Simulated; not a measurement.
# CH4ClF3MoO2: one molecule under many settings, part 2 of 2

Gaussian basis; the settings change from run to run. Earlier steps stand in the parts before.

## Step 7: PBE0/def2-mTZVP

File in.yaml:

```yaml
crystal:
  periodic: [false, false, false]
  atoms:
    - {symbol: C, position_ang: [1.659778, -1.071685, 0.241353]}
    - {symbol: O, position_ang: [0.971354, 0.125636, 0.055893]}
    - {symbol: Mo, position_ang: [-0.658947, 0.872204, -0.010838]}
    - {symbol: O, position_ang: [-1.119087, -0.534317, -1.156206]}
    - {symbol: F, position_ang: [-2.470737, 1.243275, -0.127663]}
    - {symbol: F, position_ang: [-0.432472, 2.367289, 1.048419]}
    - {symbol: F, position_ang: [-0.255024, 2.020003, -1.398960]}
    - {symbol: Cl, position_ang: [-1.138969, -0.290795, 1.934844]}
    - {symbol: H, position_ang: [1.349219, -1.776973, -0.534856]}
    - {symbol: H, position_ang: [1.394246, -1.465360, 1.228716]}
    - {symbol: H, position_ang: [2.731292, -0.878131, 0.178808]}
    - {symbol: H, position_ang: [-2.030663, -0.611147, -1.459499]}
basis:
  gaussian: {orbitals: def2-mTZVP}
hamiltonian: {xc: {name: PBE0}}
output: {forces: true}
```

On the command line:

```
> dft run in.yaml --threads 2 --pin off --events-out ev --progress --plain --max-ram 32768MiB --backend cpu
```

The program printed:

```text
Functional definition: PBE0
  name "PBE0"
  cite "Adamo & Barone, J. Chem. Phys. 110, 6158 (1999) doi:10.1063/1.478522"
  cite "Perdew, Burke & Ernzerhof, Phys. Rev. Lett. 77, 3865 (1996) doi:10.1103/PhysRevLett.77.3865"
  parent pbe
  parameter a = 0.25
  parameter kappa = 0.804
  parameter beta = 0.06672455060314922
  exchange = (1 - a)*pbe_x(kappa = kappa, mu = beta*pi^2/3) + a*exact_x
  correlation = pbe_c(beta = beta)
1700 factors; their error is unknown
mean field evaluation 1: about -27697.6941 eV, gradient 1.1e2 eV
mean field evaluation 2: about -27430.9564 eV, gradient 3.8e2 eV
mean field evaluation 4: about -27712.6808 eV, gradient 5.3e1 eV
mean field evaluation 8: about -27717.3619 eV, gradient 1.1e0 eV
mean field evaluation 16: about -27717.5065 eV, gradient 9.0e-3 eV
mean field -27717.50654187 eV, -1018.5995778132 hartree, gradient 5.8e-5 eV, S^2 0.000000; 0 other end points of the search recorded, 0 dependent functions left out
the calculation of the forces begins
reference -27717.50659077 eV, -1018.5995796100 hartree; 42, 42 occupied and 149, 149 virtual orbitals, 1700 factors
Total energy: -27717.50659077 eV, -1018.5995796100 hartree
Atom 0 at     1.659778    -1.071685     0.241353 Å, force     0.015118    -0.105439     0.013184 eV/Å
Atom 1 at     0.971354     0.125636     0.055893 Å, force     0.610210    -0.155606    -0.017251 eV/Å
Atom 2 at    -0.658947     0.872204    -0.010838 Å, force     0.056632    -0.240854     0.065799 eV/Å
Atom 3 at    -1.119087    -0.534317    -1.156206 Å, force     0.048463    -0.420001    -0.311996 eV/Å
Atom 4 at    -2.470737     1.243275    -0.127663 Å, force    -0.687832     0.102788    -0.061856 eV/Å
Atom 5 at    -0.432472     2.367289     1.048419 Å, force     0.061589     0.607815     0.405917 eV/Å
Atom 6 at    -0.255024     2.020003    -1.398960 Å, force     0.154018     0.408975    -0.481589 eV/Å
Atom 7 at    -1.138969    -0.290795     1.934844 Å, force    -0.104984    -0.218969     0.391418 eV/Å
Atom 8 at     1.349219    -1.776973    -0.534856 Å, force     0.018863    -0.004709     0.012974 eV/Å
Atom 9 at     1.394246    -1.465360     1.228716 Å, force     0.016045    -0.008822    -0.010329 eV/Å
Atom 10 at     2.731292    -0.878131     0.178808 Å, force    -0.004800    -0.013864     0.002137 eV/Å
Atom 11 at    -2.030663    -0.611147    -1.459499 Å, force    -0.183321     0.048687    -0.008408 eV/Å
Dipole moment:     0.532957    -0.848385    -0.264628 e Å
```

Run time: 8.5 s. Hardware: 2 threads of AMD EPYC 7R13, shared host; peak memory 0.72 GiB.

Largest force 0.733 eV/Å, dipole 4.98 D.

## Step 8: SVWN5/x2c-TZVPPall

This run has charge +1, multiplicity 2, atoms shaken by 0.03 Å.

File in.yaml:

```yaml
crystal:
  periodic: [false, false, false]
  atoms:
    - {symbol: C, position_ang: [1.675671, -1.107803, 0.244284]}
    - {symbol: O, position_ang: [1.005746, 0.123815, 0.080216]}
    - {symbol: Mo, position_ang: [-0.649098, 0.856059, 0.041028]}
    - {symbol: O, position_ang: [-1.116488, -0.501356, -1.177384]}
    - {symbol: F, position_ang: [-2.465794, 1.277577, -0.141470]}
    - {symbol: F, position_ang: [-0.376608, 2.358344, 1.004356]}
    - {symbol: F, position_ang: [-0.231167, 2.027208, -1.354592]}
    - {symbol: Cl, position_ang: [-1.171243, -0.260189, 1.874851]}
    - {symbol: H, position_ang: [1.354270, -1.785082, -0.529945]}
    - {symbol: H, position_ang: [1.403427, -1.420978, 1.240208]}
    - {symbol: H, position_ang: [2.772083, -0.899312, 0.192388]}
    - {symbol: H, position_ang: [-2.034915, -0.592993, -1.489486]}
basis:
  gaussian: {orbitals: x2c-TZVPPall}
total_charge: 1
magnetization: {spin_polarized: true, initial_magnetization: 1}
hamiltonian: {xc: {name: SVWN5}}
output: {forces: true}
```

On the command line:

```
> dft run in.yaml --threads 2 --pin off --events-out ev --progress --plain --max-ram 32768MiB --backend cuda --devices 0, --max-vram 18GiB
```

The program printed:

```text
Functional definition: SVWN5
  name "SVWN5"
  cite "Dirac, Proc. Camb. Phil. Soc. 26, 376 (1930) doi:10.1017/S0305004100016108"
  cite "Slater, Phys. Rev. 81, 385 (1951) doi:10.1103/PhysRev.81.385"
  cite "Vosko, Wilk & Nusair, Can. J. Phys. 58, 1200 (1980) doi:10.1139/p80-159"
  exchange = slater_x
  correlation = vwn5_c
2014 factors; their error is unknown
mean field evaluation 1: about -135788.2259 eV, gradient 1.0e2 eV
mean field evaluation 2: about -134881.4491 eV, gradient 4.4e2 eV
mean field evaluation 4: about -135684.1028 eV, gradient 1.8e2 eV
mean field evaluation 8: about -135827.2606 eV, gradient 3.3e-1 eV
mean field evaluation 16: about -135827.2465 eV, gradient 2.2e-5 eV
mean field evaluation 32: about -135827.1676 eV, gradient 1.2e0 eV
mean field evaluation 64: about -135827.1677 eV, gradient 4.6e-2 eV
mean field -135827.24653200 eV, -4991.5592430367 hartree, gradient 2.6e-6 eV, S^2 0.755797; 10 other end points of the search recorded, 0 dependent functions left out
the calculation of the forces begins
reference -135827.24660070 eV, -4991.5592455612 hartree; 56, 55 occupied and 307, 308 virtual orbitals, 2014 factors
Total energy: -135827.24660070 eV, -4991.5592455612 hartree
Relativity: scalar
Atom 0 at     1.675671    -1.107803     0.244284 Å, force     0.742937     2.214429    -0.851993 eV/Å
Atom 1 at     1.005746     0.123815     0.080216 Å, force     0.761150    -1.585509     0.476275 eV/Å
Atom 2 at    -0.649098     0.856059     0.041028 Å, force    -1.478611     3.348735    -2.850280 eV/Å
Atom 3 at    -1.116488    -0.501356    -1.177384 Å, force     0.468621    -0.477717     0.368057 eV/Å
Atom 4 at    -2.465794     1.277577    -0.141470 Å, force     1.085826    -0.398865     0.315143 eV/Å
Atom 5 at    -0.376608     2.358344     1.004356 Å, force    -0.020319     0.105507     0.637033 eV/Å
Atom 6 at    -0.231167     2.027208    -1.354592 Å, force    -0.122997    -0.902235     0.449745 eV/Å
Atom 7 at    -1.171243    -0.260189     1.874851 Å, force    -0.204673    -0.818923     1.217227 eV/Å
Atom 8 at     1.354270    -1.785082    -0.529945 Å, force    -0.387581    -0.669219    -0.485771 eV/Å
Atom 9 at     1.403427    -1.420978     1.240208 Å, force    -0.095230    -0.654111     0.969943 eV/Å
Atom 10 at     2.772083    -0.899312     0.192388 Å, force    -0.323667    -0.168199     0.156255 eV/Å
Atom 11 at    -2.034915    -0.592993    -1.489486 Å, force    -0.425456     0.006106    -0.401634 eV/Å
Dipole moment:     0.601406    -1.323209     0.153356 e Å
```

It took 27 s on 1 × H100 (card shared with other runs) with 2 threads of AMD EPYC 7R13, shared host; peak host memory 1.1 GiB.

Largest force 4.639 eV/Å, ⟨S²⟩ 0.756.

## Step 9: B2PLYP/x2c-TZVPPall

File in.yaml:

```yaml
crystal:
  periodic: [false, false, false]
  atoms:
    - {symbol: C, position_ang: [1.659778, -1.071685, 0.241353]}
    - {symbol: O, position_ang: [0.971354, 0.125636, 0.055893]}
    - {symbol: Mo, position_ang: [-0.658947, 0.872204, -0.010838]}
    - {symbol: O, position_ang: [-1.119087, -0.534317, -1.156206]}
    - {symbol: F, position_ang: [-2.470737, 1.243275, -0.127663]}
    - {symbol: F, position_ang: [-0.432472, 2.367289, 1.048419]}
    - {symbol: F, position_ang: [-0.255024, 2.020003, -1.398960]}
    - {symbol: Cl, position_ang: [-1.138969, -0.290795, 1.934844]}
    - {symbol: H, position_ang: [1.349219, -1.776973, -0.534856]}
    - {symbol: H, position_ang: [1.394246, -1.465360, 1.228716]}
    - {symbol: H, position_ang: [2.731292, -0.878131, 0.178808]}
    - {symbol: H, position_ang: [-2.030663, -0.611147, -1.459499]}
basis:
  gaussian: {orbitals: x2c-TZVPPall}
hamiltonian: {xc: {name: B2PLYP}}
output: {forces: true}
```

The command is unchanged.

The program printed:

```text
Functional definition: B2PLYP
  name "B2PLYP"
  cite "Grimme, J. Chem. Phys. 124, 034108 (2006) doi:10.1063/1.2148954"
  cite "Becke, Phys. Rev. A 38, 3098 (1988) doi:10.1103/PhysRevA.38.3098"
  cite "Lee, Yang & Parr, Phys. Rev. B 37, 785 (1988) doi:10.1103/PhysRevB.37.785"
  parameter a = 0.53
  parameter c = 0.27
  exchange = (1 - a)*b88_x + a*exact_x
  correlation = (1 - c)*lyp_c + c*(mp2_os + mp2_ss)
2362 factors; integrals over basis functions are off by at most 1.1e-3 eV
mean field evaluation 1: about -136035.0969 eV, gradient 1.0e2 eV
mean field evaluation 2: about -136035.2667 eV, gradient 1.0e2 eV
mean field evaluation 4: about -136049.4509 eV, gradient 4.5e1 eV
mean field evaluation 8: about -136052.3289 eV, gradient 1.5e0 eV
mean field evaluation 16: about -136052.3590 eV, gradient 5.3e-3 eV
mean field evaluation 32: about -136009.9850 eV, gradient 7.5e1 eV
mean field -136052.35902463 eV, -4999.8319745538 hartree, gradient 1.0e-5 eV, S^2 0.000000; 0 other end points of the search recorded, 0 dependent functions left out
25 core orbitals not correlated: weight in the atoms' cores, before any rotation towards them, 1.000 or more for the frozen orbitals, at most 0.000 for the correlated occupied ones
reference -136052.35924232 eV, -4999.8319825540 hartree; 31, 31 occupied and 307, 307 virtual orbitals, 2362 factors
second order -74.95124755 eV of doubles, -0.00000000 eV of singles
the calculation of the forces begins
Total energy: -136072.59607916 eV, -5000.5756725908 hartree
Relativity: scalar
Atom 0 at     1.659778    -1.071685     0.241353 Å, force     0.365104    -0.514735     0.084363 eV/Å
Atom 1 at     0.971354     0.125636     0.055893 Å, force     0.504923    -0.007785    -0.038374 eV/Å
Atom 2 at    -0.658947     0.872204    -0.010838 Å, force    -0.308135     0.245583     0.291952 eV/Å
Atom 3 at    -1.119087    -0.534317    -1.156206 Å, force    -0.037332    -0.606070    -0.433679 eV/Å
Atom 4 at    -2.470737     1.243275    -0.127663 Å, force    -0.518080     0.124413    -0.038796 eV/Å
Atom 5 at    -0.432472     2.367289     1.048419 Å, force     0.090988     0.443818     0.320768 eV/Å
Atom 6 at    -0.255024     2.020003    -1.398960 Å, force     0.139520     0.364000    -0.461922 eV/Å
Atom 7 at    -1.138969    -0.290795     1.934844 Å, force    -0.065510    -0.207070     0.307228 eV/Å
Atom 8 at     1.349219    -1.776973    -0.534856 Å, force     0.021347     0.091809     0.080402 eV/Å
Atom 9 at     1.394246    -1.465360     1.228716 Å, force     0.012341     0.061434    -0.110058 eV/Å
Atom 10 at     2.731292    -0.878131     0.178808 Å, force    -0.125343    -0.021007     0.004351 eV/Å
Atom 11 at    -2.030663    -0.611147    -1.459499 Å, force    -0.079824     0.025608    -0.006236 eV/Å
Dipole moment:     0.549396    -0.839010    -0.268472 e Å
```

Wall time 20 s (1 × H100 (card shared with other runs) with 2 threads of AMD EPYC 7R13, shared host); peak host memory 2.4 GiB.

Largest force 0.746 eV/Å, dipole 4.99 D.

## Step 10: All runs side by side

| level | charge | multiplicity | geometry | functions | energy (eV) | time |
| --- | --- | --- | --- | --- | --- | --- |
| wB97X-V/def2-mTZVP | 1 | 2 | relaxed | 191 | -27716.142 | 4.9 min |
| SVWN5/def2-TZVPP | 0 | 1 | relaxed | 340 | -27605.422 | 21 s |
| CCSD(T)/def2-SVP | 0 | 1 | shaken | 153 | -27657.057 | 11 s |
| PBEsol/def2-TZVPP | 1 | 2 | relaxed | 340 | -27647.339 | 30 s |
| BHLYP/def2-SVPD | 0 | 1 | relaxed, point charge | 228 | -27707.231 | 12 s |
| PBE0/def2-mTZVP | 0 | 1 | relaxed | 191 | -27717.507 | 8.5 s |
| SVWN5/x2c-TZVPPall | 1 | 2 | shaken | 363 | -135827.247 | 27 s |
| B2PLYP/x2c-TZVPPall | 0 | 1 | relaxed | 363 | -136072.596 | 20 s |

## Step 11: Summary of results

The summary covers parts 1 to 2.

| quantity | value |
| --- | --- |
| runs | 8 |
| quickest | PBE0/def2-mTZVP, 8.5 s |
| slowest | wB97X-V/def2-mTZVP, 4.9 min |
| spread of total energies, same state and geometry | 108467.2 eV |
| dipole, same state and geometry | 4.98 to 4.99 D |

wB97X-V/def2-mTZVP took 35 times as long as PBE0/def2-mTZVP. The jobs differ in tasks and options as well as level. Total energies at one charge and spin differ by 108467 eV between levels, so only differences within one level mean anything. Some of these runs are scalar-relativistic and others not, which shifts the totals of all-electron atoms past neon by eV; core potentials, where a basis has them, take the core out of the total altogether. At the PBE0-D4/def2-TZVP geometry and in the same state, runs without warnings or point charges leave forces up to 0.75 eV/Å (B2PLYP/x2c-TZVPPall).
